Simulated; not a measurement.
# Ti2Co: altered inputs and their outcomes

Aim, for Ti2Co: alter the input in ways that users do by mistake, and trace each outcome to its cause.

Computed with an electronic-structure code (DFT PBEsol, scalar-relativistic, plane waves, PAW, unless a step's input says otherwise).

5 further runs of the same task are left out: 2 for a broken database entry, 2 that didn't finish, 1 set aside as unsound or not needed. Runs told in other sessions of the task aren't counted.

## (1) The starting structure

The structure is cubic, space group Fd-3m (No. 227). Conventional cell: a = 6.730 Å, b = 6.730 Å, c = 6.730 Å, α = 90.00°, β = 90.00°, γ = 90.00°. Ti (site symmetry -3m) is surrounded by 6 Ti at 2.38 Å and 6 Co at 2.79 Å. Co (site symmetry -43m) is surrounded by 12 Ti at 2.79 Å and 4 Co at 2.91 Å.

As a file:

```cif
data_structure
_symmetry_space_group_name_H-M 'P 1'
_symmetry_Int_Tables_number 1
_cell_length_a 4.7588
_cell_length_b 4.7588
_cell_length_c 4.7588
_cell_angle_alpha 60.000
_cell_angle_beta 60.000
_cell_angle_gamma 60.000
_cell_volume 76.21
loop_
_atom_site_label
_atom_site_type_symbol
_atom_site_fract_x
_atom_site_fract_y
_atom_site_fract_z
_atom_site_occupancy
Ti1 Ti 0.12500 0.12500 0.12500 1
Ti2 Ti 0.62500 0.12500 0.12500 1
Ti3 Ti 0.12500 0.12500 0.62500 1
Ti4 Ti 0.12500 0.62500 0.12500 1
Co1 Co 0.50000 0.50000 0.50000 1
Co2 Co 0.75000 0.75000 0.75000 1
```

Source of the structure: the Crystallography Open Database. It is taken as it stands there.

## (2) The base input

input.yaml reads:

```yaml
crystal:
  lattice:
    - [0.0, 3.365, 3.365]
    - [3.365, 0.0, 3.365]
    - [3.365, 3.365, 0.0]
  atoms:
    - { symbol: Ti, position: [0.125, 0.125, 0.125] }
    - { symbol: Ti, position: [0.625, 0.125, 0.125] }
    - { symbol: Ti, position: [0.125, 0.125, 0.625] }
    - { symbol: Ti, position: [0.125, 0.625, 0.125] }
    - { symbol: Co, position: [0.5, 0.5, 0.5], spin: 0.65 }
    - { symbol: Co, position: [0.75, 0.75, 0.75], spin: 0.65 }
basis:
  ecutwfc: 420
kpoints:
  mp_grid: { grid: [10, 10, 10] }
hamiltonian:
  xc: pbesol
scf:
  occupations: { method: gaussian, width: 0.1 }
output:
  forces: true
  stress: true
  eigenvalues: true
  populations: true
  write_density: true
  write_potential: true
  elf: true
  volumetric_format: npy
magnetization:
  spin_polarized: true
```

Its results, from an earlier run: -3346.4308 eV/atom at zero smearing, pressure 15.99 GPa, largest force 0.000 eV/Å, no gap on the mesh, site moments Co +0.54 (×2) μB, in 15 SCF cycles and 56 s.

Besides its fault, a trial may differ from the base in small things (no populations, a cap on cycles, a coarser mesh, a wider smearing) that keep it short.

## (3) Trial 1: the input is changed

input.yaml reads:

```yaml
crystal:
  lattice:
    - [0.0, 3.365, 3.365]
    - [3.365, 0.0, 3.365]
    - [3.365, 3.365, 0.0]
  atoms:
    - { symbol: Ti, position: [0.125, 0.125, 0.125] }
    - { symbol: Ti, position: [0.625, 0.125, 0.125] }
    - { symbol: Ti, position: [0.125, 0.125, 0.625] }
    - { symbol: Ti, position: [0.125, 0.625, 0.125] }
    - { symbol: Co, position: [0.5, 0.5, 0.5], spin: 0.59 }
    - { symbol: Co, position: [0.75, 0.75, 0.75], spin: 0.59 }
basis:
  ecutwfc: 420
kpoints:
  mp_grid: { grid: [10, 10, 10] }
hamiltonian:
  xc: pbesol
scf:
  occupations: { method: fermi_dirac, width: 0.3 }
output:
  forces: true
  stress: true
  eigenvalues: true
  populations: true
magnetization:
  spin_polarized: true
```

On the command line:

```console
$ dft run input.yaml --threads 1 --pin off --max-ram 2560MiB --backend cpu --events-out ev --progress --plain --runs-dir out
```

Standard output:

```text
Warning: RAYON_NUM_THREADS=1 ignored (pool sized by the plan → 1); use --threads N
band count auto-derived: 55 (N_el = 82.0; filled up to band 41; 50 by the electrons, moments and atoms)
Engine: dft, x86_64-unknown-linux-gnu
Pseudopotentials: kind: paw
Pseudopotential: Ti, paw, valence charge 12, recommended cutoff 420 eV (normal), Ti.paw
Pseudopotential: Co, paw, valence charge 17, recommended cutoff 420 eV (normal), Co.paw
Functional definition: PBEsol
  exchange = pbesol_x
  correlation = pbesol_c
Crystal: 6 atoms, lattice volume = 76.205 Å³
Basis set: ecut = 420 eV, 1459 PW (Γ), exchange–correlation on 64×64×64 points (8 copies of the dense FFT grid, shifted against one another)
Bands: 55, of which v1, the nominal top of the filled ones, is band 41 counted from 1 (40 counted from 0)
Symmetry: 48 space group operations
Space group: Fd-3m (ITA 227), of the structure as read, at distance tolerance 4.2e-5 Å
Magnetic group: BNS 227.128 (UNI 1630), of the structure as read, at distance tolerance 4.2e-5 Å
k-points: 47 of 1000
Non-local potential: Ti, projectors of the file, l = 0: 3, l = 1: 2, l = 2: 3, l = 3: 1
Non-local potential: Co, projectors of the file, l = 0: 3, l = 1: 2, l = 2: 3, l = 3: 1
PAW form: soft (Blöchl's): semilocal exchange-correlation on the pseudo side does not see the compensation charge
PAW frozen core: Ti, regenerated for the run's functional, and the local potential with it (the file was generated under x = pbe(κ = 0.804, μ = 0.2195149727645171), c = pbe(β = 0.06672455060314922))
PAW frozen core: Co, regenerated for the run's functional, and the local potential with it (the file was generated under x = pbe(κ = 0.804, μ = 0.2195149727645171), c = pbe(β = 0.06672455060314922))
PAW one-centre angular grid: Ti, 590 points (default); XC on 64 Gauss nodes
PAW one-centre angular grid: Co, 590 points (default); XC on 64 Gauss nodes
Initial density: superposition of atomic densities (chi_scale 0.1, normalization cell)
Starting moments: Σ|m| = 1.18 μB on 2 of 6 sites
Initial wavefunctions: pseudopotential atomic-orbital guess
Functional: x = pbesol(κ = 0.804, μ = 0.12345679012345678), c = pbesol(β = 0.046)
SCF iter   1: F=—  HF=-20082.850424 eV  |F-HF|=—  |Δ(HF+E_count)|=         —  Δρ=1.07e-1 (↑6.44e-2 ↓1.07e-1)  dr2=2.20e1  dr2_m=3.61e-1  M=1.482 μB ∫|m|=1.878 μB  β_m=0.30  ethr=3.10e-3  ⟨swp⟩=4.5  Hψ=15621  notcnv=0
Mixer restart at iter 1: flushing history
preconditioner: auto → Kerker (q_TF=auto, 2.762 Å⁻¹)  [metal: Δε(μ)=0.002 eV  Ē_g=4.380 eV  σ=0.300 eV  W_gap=0.00  n_scr=26 (ndim 8)  ℏωp=24.8 eV  f_vac=0.000  D(μ)=7.71/eV (n_scr^D=112)]
spin=Collinear: Kerker preconditioning applied to the charge; magnetization (m = ρ↑ − ρ↓) channel mixes plain (no charge-response kernel on spin).
SCF iter   2: F=—  HF=-20078.833420 eV  |F-HF|=—  |Δ(HF+E_count)|=    4.02e0  Δρ=2.79e-2 (↑2.79e-2 ↓2.65e-2)  dr2=2.00e0  dr2_m=2.26e-1  M=1.419 μB ∫|m|=1.904 μB  β_m=0.32  ethr=3.10e-3  ⟨swp⟩=2.0  Hψ=11187  notcnv=0
SCF iter   3: F=—  HF=-20078.722281 eV  |F-HF|=—  |Δ(HF+E_count)|=   1.11e-1  Δρ=1.73e-2 (↑1.73e-2 ↓1.43e-2)  dr2=7.53e-1  dr2_m=5.47e-3  M=1.181 μB ∫|m|=1.671 μB  β_m=0.48  ethr=2.44e-3  ⟨swp⟩=1.9  Hψ=6200  notcnv=0
SCF iter   4: F=—  HF=-20079.312934 eV  |F-HF|=—  |Δ(HF+E_count)|=   5.91e-1  Δρ=2.82e-2 (↑6.80e-3 ↓2.82e-2)  dr2=4.89e-1  dr2_m=1.42e-1  M=0.759 μB ∫|m|=1.223 μB  β_m=0.16  ethr=9.19e-4  ⟨swp⟩=2.0  Hψ=7944  notcnv=0
SCF iter   5: F=—  HF=-20079.532892 eV  |F-HF|=—  |Δ(HF+E_count)|=   2.20e-1  Δρ=1.22e-2 (↑1.18e-2 ↓1.22e-2)  dr2=1.22e-1  dr2_m=7.60e-2  M=0.709 μB ∫|m|=1.127 μB  β_m=0.43  ethr=5.96e-4  ⟨swp⟩=1.9  Hψ=6270  notcnv=0
SCF iter   6: F=—  HF=-20079.762770 eV  |F-HF|=—  |Δ(HF+E_count)|=   2.30e-1  Δρ=8.21e-3 (↑8.21e-3 ↓4.85e-3)  dr2=3.99e-2  dr2_m=2.53e-2  M=0.304 μB ∫|m|=0.550 μB  β_m=0.69  ethr=1.49e-4  ⟨swp⟩=2.0  Hψ=7587  notcnv=0
SCF iter   7: F=—  HF=-20079.790647 eV  |F-HF|=—  |Δ(HF+E_count)|=   2.79e-2  Δρ=2.66e-3 (↑2.45e-3 ↓2.66e-3)  dr2=2.55e-2  dr2_m=1.08e-4  M=-0.024 μB ∫|m|=0.038 μB  β_m=0.76  ethr=4.87e-5  ⟨swp⟩=2.1  Hψ=9004  notcnv=0
SCF iter   8: F=—  HF=-20079.793982 eV  |F-HF|=—  |Δ(HF+E_count)|=   3.34e-3  Δρ=4.79e-4 (↑4.79e-4 ↓3.54e-4)  dr2=1.38e-4  dr2_m=9.23e-5  M=0.014 μB ∫|m|=0.068 μB  β_m=0.80  ethr=3.11e-5  ⟨swp⟩=2.0  Hψ=6927  notcnv=0
SCF iter   9: F=—  HF=-20079.794056 eV  |F-HF|=—  |Δ(HF+E_count)|=   7.37e-5  Δρ=7.00e-4 (↑7.00e-4 ↓1.02e-4)  dr2=4.79e-4  dr2_m=6.77e-5  M=0.009 μB ∫|m|=0.042 μB  β_m=0.80  ethr=1.69e-7  ⟨swp⟩=2.1  Hψ=8869  notcnv=0
[... 7 lines left out ...]
SCF 1 converged in 16 iterations: F = -20079.794103 eV  dr2 = 6.37e-9
Starting moments: Σ|m| = 14 μB on 6 of 6 sites
[... 1 line left out ...]
preconditioner: auto → Kerker (q_TF=auto, 2.762 Å⁻¹)  [metal: Δε(μ)=0.004 eV  Ē_g=4.580 eV  σ=0.300 eV  W_gap=0.00  n_scr=26 (ndim 8)  ℏωp=24.8 eV  f_vac=0.000  D(μ)=7.54/eV (n_scr^D=112)]
spin=Collinear: Kerker preconditioning applied to the charge; magnetization (m = ρ↑ − ρ↓) channel mixes plain (no charge-response kernel on spin).
[... 8 lines left out ...]
spin-set hold released at iteration 8 (site moments contracting): the magnetisation degrees of freedom join the quasi-Newton model from the next iteration; the mixer history was flushed
[... 7 lines left out ...]
SCF iter  16: F=—  HF=-20079.794367 eV  |F-HF|=—  |Δ(HF+E_count)|=   9.15e-3  Δρ=8.04e-3 (↑8.04e-3 ↓3.90e-3)  dr2=1.04e-1  dr2_m=4.08e-3  M=-0.385 μB ∫|m|=0.527 μB  β_m=0.97  ethr=7.76e-6  ⟨swp⟩=2.0  Hψ=8885  notcnv=0  recentre
SCF iter  17: F=—  HF=-20079.794202 eV  |F-HF|=—  |Δ(HF+E_count)|=   1.65e-4  Δρ=2.73e-3 (↑1.89e-3 ↓2.73e-3)  dr2=1.54e-2  dr2_m=2.68e-4  M=0.003 μB ∫|m|=0.167 μB  β_m=0.79  ethr=7.76e-6  ⟨swp⟩=2.0  Hψ=9313  notcnv=0
SCF iter  18: F=—  HF=-20079.794043 eV  |F-HF|=—  |Δ(HF+E_count)|=   1.59e-4  Δρ=1.34e-3 (↑1.34e-3 ↓1.22e-3)  dr2=3.79e-3  dr2_m=1.71e-4  M=-0.053 μB ∫|m|=0.054 μB  β_m=0.89  ethr=7.76e-6  ⟨swp⟩=1.6  Hψ=5615  notcnv=0
SCF iter  19: F=—  HF=-20079.794088 eV  |F-HF|=—  |Δ(HF+E_count)|=   4.49e-5  Δρ=4.11e-4 (↑4.11e-4 ↓1.94e-4)  dr2=1.53e-4  dr2_m=1.99e-5  M=-0.032 μB ∫|m|=0.037 μB  β_m=0.69  ethr=4.62e-6  ⟨swp⟩=1.0  Hψ=5171  notcnv=0
SCF iter  20: F=—  HF=-20079.794098 eV  |F-HF|=—  |Δ(HF+E_count)|=   9.48e-6  Δρ=1.06e-4 (↑1.06e-4 ↓6.86e-5)  dr2=2.49e-5  dr2_m=4.71e-7  M=-0.006 μB ∫|m|=0.008 μB  β_m=0.85  ethr=1.86e-7  ⟨swp⟩=1.6  Hψ=5958  notcnv=0
SCF iter  21: F=—  HF=-20079.794103 eV  |F-HF|=—  |Δ(HF+E_count)|=   5.32e-6  Δρ=2.71e-5 (↑2.71e-5 ↓1.22e-5)  dr2=1.60e-6  dr2_m=5.95e-8  M=-0.002 μB ∫|m|=0.003 μB  β_m=0.86  ethr=3.04e-8  ⟨swp⟩=1.3  Hψ=5237  notcnv=0
SCF iter  22: F=—  HF=-20079.794103 eV  |F-HF|=—  |Δ(HF+E_count)|=   4.41e-8  Δρ=7.27e-6 (↑5.95e-6 ↓7.27e-6)  dr2=1.58e-7  dr2_m=1.65e-9  M=-0.000 μB ∫|m|=0.000 μB  β_m=0.93  ethr=1.96e-9  ⟨swp⟩=2.0  Hψ=6752  notcnv=0
iter 23 did not close the SCF: its close was put off for a magnetic moment that had not settled (scf_convergence_deferred on its scf_iter line)
SCF iter  23: F=-20079.794103 eV  HF=-20079.794103 eV  |F-HF|=1.53e-8  |Δ(HF+E_count)|=   5.25e-9  Δρ=2.88e-6 (↑2.25e-6 ↓2.88e-6)  dr2=1.78e-8  dr2_m=1.15e-10  M=0.000 μB ∫|m|=0.000 μB  β_m=0.96  ethr=1.22e-10  ⟨swp⟩=2.0  Hψ=9316  notcnv=0
SCF iter  24: F=-20079.794103 eV  HF=-20079.794103 eV  |F-HF|=9.45e-9  |Δ(HF+E_count)|=  3.64e-11  Δρ=2.02e-6 (↑1.84e-6 ↓2.02e-6)  dr2=1.07e-8  dr2_m=2.20e-11  M=0.000 μB ∫|m|=0.000 μB  ethr=2.17e-11  ⟨swp⟩=1.0  Hψ=10816  notcnv=0
SCF 2 converged in 24 iterations: F = -20079.794103 eV  dr2 = 1.07e-8
WARN: the starting moments were not kept: the SCF closed with an absolute magnetisation of 3.1e-5 μB, where they sum to 1.18 μB in size (2 sites). That is at most 0.1 of that sum. Measured as dr2_m measures the in/out step, that magnetisation stands 4.1e-10 eV from none, at or under the dr2_threshold of 1.0e-7 eV: it is no larger than a step whose dr2_m would equal this threshold. The system may hold no moment; this SCF shows only that its start led to no more than that. To try another start: raise the starting moments (crystal.atoms[].spin, magnetization.per_species, magnetization.initial_magnetization, or on a non-collinear deck that types none of these the spinor_matrix: blocks that start its atoms; where the total moment is fixed, keep their sum and leave initial_magnetization as it is; typed ones take the place of any that the run laid by itself, positive ones on a crystal's lanthanoids without a Hubbard term where scf.initial_density.shell_occupations: [] is typed) or, if the notice of its spin-set hold's release reads "site moments contracting" or "site moments show no strong build", lengthen the hold (scf.mixing.spin_hold: { on: { confirm: 4 } }). Each may lead to a state that holds a moment. A second SCF, from the converged charge density, with the starting moments and any scf.initial_density.shell_occupations laid on it anew, would have followed, and was not run: the deck does not ask for one (magnetization.retry_lost_moments is false, the default). To let it run, set magnetization.retry_lost_moments: true and run the deck again, where that key's refused combinations let it; where memory then withholds it, that run's warning says so.
SCF converged after 16 iterations
Magnetization: 0.0000 μB (41.0000 up, 41.0000 down)
Absolute magnetization: 0.0000 μB (∫|ρ↑−ρ↓|, with the PAW one-centre terms)
Spin contamination: 0.0000 ħ² per cell (⟨S²⟩ above its minimum at these occupations)
Per-site moments (μB) at R_I (Å): [(-2.111405950126048e-6, 0.981508406460752), (-2.1114059498872455e-6, 0.981508406460752), (-2.1114059499059306e-6, 0.981508406460752), (-2.1114059498307073e-6, 0.981508406460752), (8.923418410309742e-6, 1.1509206245156731), (8.923418410424425e-6, 1.1509206245156731)]
Free energy (F): -20079.794103 eV
Harris-Foulkes:  -20079.794103 eV  (|F-HF|=5.92e-9)
Internal energy: -20077.509818 eV  (E = F + TS)
E sigma→0 (E₀):  -20078.651961 eV
Entropy (-TS):   -2.284284 eV (-380.714 meV/atom)
Fermi energy:    17.227859 eV
--- Per-component energies (eV) ---
  E_band       = -931.985161
  E_kinetic    = 2034.118635
  E_local      = -8952.776672  (includes V_loc(G=0)·N_el)
  E_nonlocal   = 955.461547
  E_hartree    = 3803.234689
  E_xc         = -711.371589
  E_vxc        = -907.238795  (∫ρ·V_xc dr)
  E_paw        = -7062.304774  (= ΣΔE_a)
  E_vpaw       = -1668.013743  (= ΣTr[D̂ρ^β])
  E_aug_tail   = 0.000561  (compensation charges beyond the density's cutoff)
  E_ewald      = -10144.806592
  E_core_change = 0.934376  (= ΣΔE_core)
  E_smearing   = -2.284284  (= −TS)
  E_closure    = 0.000000  (closes the sum)
  Σ components = -20079.794103   (vs F -20079.794103, Δ=0.00e0)
--- Forces (eV/Å), atoms counted from 1 ---
  atom   1  Ti     0.00000000    -0.00000000    -0.00000000
  atom   2  Ti     0.00000000    -0.00000000    -0.00000000
  atom   3  Ti     0.00000000    -0.00000000     0.00000000
  atom   4  Ti     0.00000000    -0.00000000     0.00000000
  atom   5  Co     0.00000000     0.00000000    -0.00000000
  atom   6  Co    -0.00000000    -0.00000000     0.00000000
  max |Σ_I F_I| component: 2.89e-19 eV/Å
--- Stress (GPa, compression-positive) ---
       18.475586      -0.000000      -0.000000
       -0.000000      18.475586       0.000000
        0.000000       0.000000      18.475586
  P = ⅓ Tr σ = 18.4756 GPa (184.756 kbar)
--- Band table (eV; the first three rows and the last of 94) ---
  k-point 0 ↑: bands = ["-77.0940", "-77.0899", "-40.5041", "-40.5041", "-40.5041", "-40.4880", "-40.4880", "-40.4880", "-38.8515", "-38.1227", "-38.1227", "-38.1227", "-17.0318", "-15.6100", "-15.6100", "-15.6100", "-15.1495", "-15.1495", "-14.0627", "-14.0627", "-14.0627", "-13.7927", "-13.7927", "-13.7927", "10.4976", "12.8254", "14.5115", "14.5115", "14.5115", "14.7671", "14.7671", "14.7671", "15.5435", "15.5435", "16.0229", "16.0229", "16.0229", "16.0372", "16.0372", "17.1703", "17.1703", "17.1732", "17.1732", "17.1732", "21.1382", "21.1382", "21.1382", "21.4588", "21.4588", "21.4588", "21.4928", "21.6679", "21.6679", "21.7726", "21.7726"]
  k-point 1 ↑: bands = ["-77.0939", "-77.0900", "-40.5042", "-40.5042", "-40.5040", "-40.4883", "-40.4878", "-40.4878", "-38.8387", "-38.1369", "-38.1228", "-38.1228", "-16.9861", "-15.5993", "-15.5886", "-15.5886", "-15.1397", "-15.1397", "-14.0900", "-14.0900", "-14.0626", "-13.8632", "-13.8019", "-13.8019", "10.6169", "12.9342", "14.5349", "14.5474", "14.5474", "14.6286", "14.8187", "14.8187", "15.5711", "15.5711", "16.0231", "16.0231", "16.0457", "16.0733", "16.0733", "17.1511", "17.1511", "17.1631", "17.2229", "17.2229", "20.8427", "20.9344", "20.9344", "21.1202", "21.1790", "21.1790", "21.4141", "21.4728", "21.4728", "22.0323", "22.2517"]
  k-point 2 ↑: bands = ["-77.0937", "-77.0902", "-40.5046", "-40.5046", "-40.5040", "-40.4889", "-40.4875", "-40.4875", "-38.8028", "-38.1769", "-38.1231", "-38.1231", "-16.8609", "-15.5613", "-15.5332", "-15.5332", "-15.1047", "-15.1047", "-14.1765", "-14.1765", "-14.0634", "-14.0624", "-13.8199", "-13.8199", "10.9645", "13.2210", "14.2724", "14.6312", "14.6312", "14.6546", "14.9726", "14.9726", "15.6207", "15.6207", "16.0388", "16.0580", "16.0580", "16.1587", "16.1587", "17.0908", "17.0908", "17.1315", "17.4026", "17.4026", "19.9294", "20.2555", "20.2555", "20.8108", "21.0096", "21.0096", "21.0737", "21.4439", "21.4439", "22.4017", "22.4017"]
  k-point 46 ↓: bands = ["-77.0920", "-77.0920", "-40.5079", "-40.5079", "-40.4964", "-40.4964", "-40.4853", "-40.4853", "-38.4973", "-38.4973", "-38.1247", "-38.1247", "-15.8713", "-15.8713", "-15.1968", "-15.1968", "-14.8215", "-14.8215", "-14.7768", "-14.7768", "-14.3429", "-14.3429", "-14.0253", "-14.0253", "13.4877", "13.4877", "14.4760", "14.4760", "15.2621", "15.2621", "15.3915", "15.3915", "15.8593", "15.8593", "15.9988", "15.9988", "16.3121", "16.3121", "16.7896", "16.7896", "16.8712", "16.8712", "17.9041", "17.9041", "18.4840", "18.4840", "18.9327", "18.9327", "19.7678", "19.7678", "20.0638", "20.0638", "21.2567", "21.2567", "21.9667"]
--- Löwdin populations: 6 sites ---
  site symbol       q [e]    m [muB]
     0     Ti     11.9674    -0.0000
     1     Ti     11.9674    -0.0000
     2     Ti     11.9674    -0.0000
     3     Ti     11.9674    -0.0000
     4     Co     16.6886     0.0000
     5     Co     16.6886     0.0000
  spilling = 0.009186 (of n_electrons = 82.000000)
```

It took 97 s on 1 thread of Intel Xeon at 2.70GHz, shared host; peak memory 0.63 GiB.

Cause: The run ends without an error, yet its numbers are not those of the crystal and state that were meant. The fault is a smearing that washes the moments out. A wide smearing acts like a high electronic temperature and shrinks the moments. It gives an energy at zero smearing 11.2 meV per atom below the sound run's, a pressure of 18.5 GPa against 16.0 and site moments none over 0.05 μB against Co +0.54 (×2). Remedy: a narrower smearing.

## (4) Trial 2: an altered input

input.yaml: that of step 2 with these lines changed.

```diff
@@ -10,4 +10,4 @@
     - { symbol: Ti, position: [0.125, 0.625, 0.125] }
-    - { symbol: Co, position: [0.5, 0.5, 0.5], spin: 0.65 }
-    - { symbol: Co, position: [0.75, 0.75, 0.75], spin: 0.65 }
+    - { symbol: Co, position: [0.5, 0.5, 0.5], spin: 0.01 }
+    - { symbol: Co, position: [0.75, 0.75, 0.75], spin: 0.01 }
 basis:
@@ -20,2 +20,3 @@
   occupations: { method: gaussian, width: 0.1 }
+  lower_state_search: "off"
 output:
@@ -25,6 +26,2 @@
   populations: true
-  write_density: true
-  write_potential: true
-  elf: true
-  volumetric_format: npy
 magnetization:
```

On the command line:

```console
$ dft run input.yaml --threads 1 --pin off --max-ram 2560MiB --backend cpu --events-out ev --progress --plain --runs-dir out
```

Standard output, shortened:

```text
Warning: RAYON_NUM_THREADS=1 ignored (pool sized by the plan → 1); use --threads N
[...]
Pseudopotentials: kind: paw
Pseudopotential: Ti, paw, valence charge 12, recommended cutoff 420 eV (normal), Ti.paw
Pseudopotential: Co, paw, valence charge 17, recommended cutoff 420 eV (normal), Co.paw
Functional definition: PBEsol
[...]
Crystal: 6 atoms, lattice volume = 76.205 Å³
Basis set: ecut = 420 eV, 1459 PW (Γ), exchange–correlation on 64×64×64 points (8 copies of the dense FFT grid, shifted against one another)
Bands: 50, of which v1, the nominal top of the filled ones, is band 41 counted from 1 (40 counted from 0)
Symmetry: 48 space group operations
Space group: Fd-3m (ITA 227), of the structure as read, at distance tolerance 4.2e-5 Å
Magnetic group: BNS 227.128 (UNI 1630), of the structure as read, at distance tolerance 4.2e-5 Å
k-points: 47 of 1000
[...]
Starting moments: Σ|m| = 0.02 μB on 2 of 6 sites
[...]
Entropy (-TS):   -0.044393 eV (-7.399 meV/atom)
Fermi energy:    17.064321 eV
[...]
--- Forces (eV/Å), atoms counted from 1 ---
  atom   1  Ti     0.00000000    -0.00000000    -0.00000000
  atom   2  Ti     0.00000000    -0.00000000     0.00000000
  atom   3  Ti     0.00000000    -0.00000000    -0.00000000
  atom   4  Ti     0.00000000    -0.00000000    -0.00000000
  atom   5  Co    -0.00000000     0.00000000    -0.00000000
  atom   6  Co    -0.00000000    -0.00000000    -0.00000000
[...]
--- Stress (GPa, compression-positive) ---
       15.992416       0.000000       0.000000
       -0.000000      15.992416       0.000000
       -0.000000      -0.000000      15.992416
  P = ⅓ Tr σ = 15.9924 GPa (159.924 kbar)
--- Band table (eV; the first three rows and the last of 94) ---
[...]
--- Löwdin populations: 6 sites ---
  site symbol       q [e]    m [muB]
     0     Ti     11.9699     0.0230
     1     Ti     11.9699     0.0230
     2     Ti     11.9699     0.0230
     3     Ti     11.9699     0.0230
     4     Co     16.6784     0.5421
     5     Co     16.6784     0.5421
  spilling = 0.009313 (of n_electrons = 82.000000)
```

Run time: 3.8 min. Hardware: 1 thread of Intel Xeon at 2.70GHz, shared host; peak memory 0.58 GiB.

Here the alteration, starting moments far too small, leaves energy and pressure where they were (within 1 meV/atom and 0.3 GPa).

## (5) Outcome

| quantity | value |
| --- | --- |
| trial 1 | a smearing that washes the moments out: converged, wrong result |
| trial 2 | starting moments far too small: converged, no harm here |

What this shows: The listed cell is far from this method's equilibrium (16.0 GPa, forces up to 0.00 eV/Å), so its values are not those of the relaxed crystal. Of the 2 altered inputs in this session: 1 finished with a wrong result and 1 finished with little harm. Those that finish are the dangerous kind: their numbers look like results, and only the log's warnings or a comparison with a sound run give them away.
